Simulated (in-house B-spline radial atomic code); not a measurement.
# Pu²¹⁺: excited configurations

Aim: the energies of several excited configurations of Pu²¹⁺ above a reference configuration, each from its own self-consistent run.

Program: in-house B-spline radial atomic code version 1. Level of theory: Dirac-Hartree-Fock, average of configuration, Fermi nucleus, basis-set limit. These are calculated values, not measurements, unless marked.

### Step 1. Starting point

| Item | Value |
| --- | --- |
| element | plutonium (Z = 94) |
| charge | +21 |
| electrons | 73 |
| configuration | [Xe] 4f14 5d5 |
| Hamiltonian | Dirac-Coulomb |
| nucleus | Fermi, rms radius 5.895 fm |

The outer shells:

[Xe] 4f14 5d5
```
[Xe] core
4f [↑↓][↑↓][↑↓][↑↓][↑↓][↑↓][↑↓]
5d [↑ ][↑ ][↑ ][↑ ][↑ ]
```

The boxes draw the filling by Hund's rule, which heavy ions in jj coupling don't follow; these runs average over all states of the configuration.

Settings, as recorded:

```ini
Z = 94
electrons = 73.0
configuration = [Xe] 4f14 5d5
hamiltonian = dirac
method = hf
spin_polarised = False
nucleus = fermi
rms_radius = 5.8948
mass_number = 244
atomic_mass = 244.064204401
speed_of_light = 137.035999084
```

The reference is known from an earlier run: -29503.191989 hartree in all. Up to eight levels, counted from the top:

```
orbital  occupation  energy (eV)  <r> (bohr)
  4d5/2           6     -1286.71      0.3477
  4f5/2           6      -920.77      0.3331
  4f7/2           8      -907.71      0.3382
  5s1/2           2      -804.68      0.6234
  5p1/2           2      -729.02      0.6404
  5p3/2           4      -656.66      0.7010
  5d3/2           2      -545.67      0.7456
  5d5/2           3      -533.60      0.7640
```

### Step 2. [Xe] 4f13 5d4 7s1 7d1

Changes to the settings of step 1:

```diff
@@ -2,3 +2,3 @@
 electrons = 73.0
-configuration = [Xe] 4f14 5d5
+configuration = [Xe] 4f13 5d4 7s1 7d1
 hamiltonian = dirac
```

The program writes no log. Results of the run, from its result record (rounded, main fields):

```text
{
  "status": "converged",
  "iterations": 9,
  "energy [hartree]": {"total": -29466.8624768, "kinetic": 36479.528756, "nuclear": -74998.3758401, "coulomb": 9511.63997914, "exact_exchange": -459.655371866},
  "breit [hartree]": {"gaunt": 45.38516, "retardation": -4.770613, "frequency_dependence": -1.117913},
  "qed [hartree]": {"self_energy": 37.22655, "uehling": -9.587378, "wichmann_kroll": 0.5232486},
  "total_with_corrections [hartree]": -29399.1659467,
  "orbitals [hartree, bohr; first row names the columns]": [
    ["name", "occ", "eps", "<r>"],
    ["1s1/2", 2.0, -4528.721, 0.013227],
    ["2s1/2", 2.0, -876.12148, 0.054675],
    ["2p1/2", 2.0, -845.22335, 0.044194],
    ["2p3/2", 4.0, -688.46099, 0.054658],
    ["3s1/2", 2.0, -240.65643, 0.14227],
    ["3p1/2", 2.0, -226.62253, 0.1336],
    ["3p3/2", 4.0, -189.8818, 0.15226],
    ["3d3/2", 4.0, -167.8894, 0.13133],
    ["3d5/2", 6.0, -160.57948, 0.13681],
    ["4s1/2", 2.0, -77.834147, 0.3072],
    ["4p1/2", 2.0, -71.403331, 0.30512],
    ["4p3/2", 4.0, -61.457262, 0.33963],
    ["4d3/2", 4.0, -51.19944, 0.33512],
    ["4d5/2", 6.0, -49.355516, 0.34541],
    ["5s1/2", 2.0, -31.046144, 0.61446],
    ["5p1/2", 2.0, -28.206907, 0.63004],
    ["5p3/2", 4.0, -25.428609, 0.68849],
    ["4f5/2", 5.5714, -36.018628, 0.32924],
    ["4f7/2", 7.4286, -35.528842, 0.33411],
    ["5d3/2", 1.6, -21.316139, 0.72754],
    ["5d5/2", 2.4, -20.845083, 0.74488],
    ["7s1/2", 1.0, -9.8497149, 1.7102],
    ["7d3/2", 0.4, -7.7987171, 2.0159],
    ["7d5/2", 0.6, -7.7006023, 2.0424]
  ],
  "sum_r [bohr^k]": {"-1": 798.0328, "1": 25.19892, "2": 18.51439},
  "energy_minus_base [hartree]": 36.329512,
  "energy_minus_base_with_corrections [hartree]": 36.3405936
}
```

Wall time 1.5 s (1 thread, shared host).

energy_minus_base is the energy less that of the reference run.

### Step 3. [Kr] 4d9 4f13 5s2 5p6 5d6 7g1

Changes to the settings of step 2:

```diff
@@ -2,3 +2,3 @@
 electrons = 73.0
-configuration = [Xe] 4f13 5d4 7s1 7d1
+configuration = [Kr] 4d9 4f13 5s2 5p6 5d6 7g1
 hamiltonian = dirac
```

Result record:

```text
{
  "status": "converged",
  "iterations": 9,
  "energy [hartree]": {"total": -29446.8200907, "kinetic": 36458.0589112, "nuclear": -74940.8579677, "coulomb": 9493.07851864, "exact_exchange": -457.0995529},
  "breit [hartree]": {"gaunt": 45.3431, "retardation": -4.765528, "frequency_dependence": -1.118327},
  "qed [hartree]": {"self_energy": 37.22223, "uehling": -9.58626, "wichmann_kroll": 0.5231941},
  "total_with_corrections [hartree]": -29379.1641969,
  "orbitals [hartree, bohr; first row names the columns]": [
    ["name", "occ", "eps", "<r>"],
    ["1s1/2", 2.0, -4529.3218, 0.013227],
    ["2s1/2", 2.0, -876.68558, 0.054672],
    ["2p1/2", 2.0, -845.80083, 0.044191],
    ["2p3/2", 4.0, -689.02462, 0.054654],
    ["3s1/2", 2.0, -241.08516, 0.14224],
    ["3p1/2", 2.0, -227.06465, 0.13356],
    ["3p3/2", 4.0, -190.30225, 0.1522],
    ["3d3/2", 4.0, -168.32947, 0.13141],
    ["3d5/2", 6.0, -161.01301, 0.1369],
    ["4s1/2", 2.0, -77.990229, 0.30659],
    ["4p1/2", 2.0, -71.538338, 0.3044],
    ["4p3/2", 4.0, -61.53535, 0.33872],
    ["4d3/2", 3.6, -51.384634, 0.33336],
    ["4d5/2", 5.4, -49.527902, 0.3435],
    ["4f5/2", 5.5714, -36.172598, 0.32721],
    ["4f7/2", 7.4286, -35.677796, 0.33197],
    ["5s1/2", 2.0, -30.943771, 0.61333],
    ["5p1/2", 2.0, -28.133824, 0.62868],
    ["5p3/2", 4.0, -25.339569, 0.68711],
    ["5d3/2", 2.4, -21.134841, 0.72701],
    ["5d5/2", 3.6, -20.658747, 0.74474],
    ["7g7/2", 0.44444, -5.41308, 2.5618],
    ["7g9/2", 0.55556, -5.4094242, 2.5642]
  ],
  "sum_r [bohr^k]": {"-1": 797.4209, "1": 25.09275, "2": 19.21575},
  "energy_minus_base [hartree]": 56.3718981,
  "energy_minus_base_with_corrections [hartree]": 56.3423433
}
```

Wall time 1.8 s (1 thread, shared host).

### Step 4. [Xe] 4f13 5d4 7p1 7f1

Changes to the settings of step 3:

```diff
@@ -2,3 +2,3 @@
 electrons = 73.0
-configuration = [Kr] 4d9 4f13 5s2 5p6 5d6 7g1
+configuration = [Xe] 4f13 5d4 7p1 7f1
 hamiltonian = dirac
```

Result record:

```text
{
  "status": "converged",
  "iterations": 9,
  "energy [hartree]": {"total": -29464.7542117, "kinetic": 36476.1918253, "nuclear": -74986.853633, "coulomb": 9505.51604948, "exact_exchange": -459.608453436},
  "breit [hartree]": {"gaunt": 45.38333, "retardation": -4.770542, "frequency_dependence": -1.118429},
  "qed [hartree]": {"self_energy": 37.21997, "uehling": -9.585497, "wichmann_kroll": 0.5231546},
  "total_with_corrections [hartree]": -29397.0647564,
  "orbitals [hartree, bohr; first row names the columns]": [
    ["name", "occ", "eps", "<r>"],
    ["1s1/2", 2.0, -4528.821, 0.013227],
    ["2s1/2", 2.0, -876.2143, 0.054675],
    ["2p1/2", 2.0, -845.3208, 0.044193],
    ["2p3/2", 4.0, -688.55665, 0.054658],
    ["3s1/2", 2.0, -240.73828, 0.14227],
    ["3p1/2", 2.0, -226.70888, 0.1336],
    ["3p3/2", 4.0, -189.96718, 0.15226],
    ["3d3/2", 4.0, -167.97566, 0.13133],
    ["3d5/2", 6.0, -160.66531, 0.13681],
    ["4s1/2", 2.0, -77.913946, 0.30722],
    ["4p1/2", 2.0, -71.487576, 0.30511],
    ["4p3/2", 4.0, -61.541614, 0.33961],
    ["4d3/2", 4.0, -51.282598, 0.33513],
    ["4d5/2", 6.0, -49.438595, 0.34541],
    ["5s1/2", 2.0, -31.121754, 0.61457],
    ["5p1/2", 2.0, -28.288363, 0.62992],
    ["5p3/2", 4.0, -25.509153, 0.68828],
    ["4f5/2", 5.5714, -36.102818, 0.32922],
    ["4f7/2", 7.4286, -35.613011, 0.33409],
    ["5d3/2", 1.6, -21.394904, 0.72757],
    ["5d5/2", 2.4, -20.923312, 0.7449],
    ["7p1/2", 0.33333, -9.2913093, 1.7713],
    ["7p3/2", 0.66667, -8.788011, 1.8728],
    ["7f5/2", 0.42857, -6.5749057, 2.2611],
    ["7f7/2", 0.57143, -6.5495333, 2.2707]
  ],
  "sum_r [bohr^k]": {"-1": 797.9102, "1": 25.56148, "2": 20.20625},
  "energy_minus_base [hartree]": 38.4377771,
  "energy_minus_base_with_corrections [hartree]": 38.4417838
}
```

It took 1.6 s on 1 thread, shared host.

### Step 5. Energies above the reference

| net move | configuration | energy above the reference (eV) | with Breit, QED, recoil (eV) | largest <r> (bohr) |
| --- | --- | --- | --- | --- |
| 4f, 5d → 7d, 7s | [Xe] 4f13 5d4 7s1 7d1 | 988.58 | 988.88 | 2.04 |
| 4f, 5d → 7f, 7p | [Xe] 4f13 5d4 7p1 7f1 | 1045.95 | 1046.05 | 2.27 |
| 4d, 4f → 5d, 7g | [Kr] 4d9 4f13 5s2 5p6 5d6 7g1 | 1533.96 | 1533.15 | 2.56 |

**Reading.** The energies run from 988.58 eV (4f, 5d → 7d, 7s) to 1533.96 eV (4d, 4f → 5d, 7g). 3 of them lie more than 2 % above the ionisation threshold that Koopmans' theorem gives (533.60 eV), where such states can decay by emitting an electron. Two partly filled shells share a symmetry and can mix in the average, which may lower the energy, for: 4f, 5d → 7d, 7s; 4f, 5d → 7f, 7p; 4d, 4f → 5d, 7g. These are averages over configurations, without correlation, not spectroscopic levels.
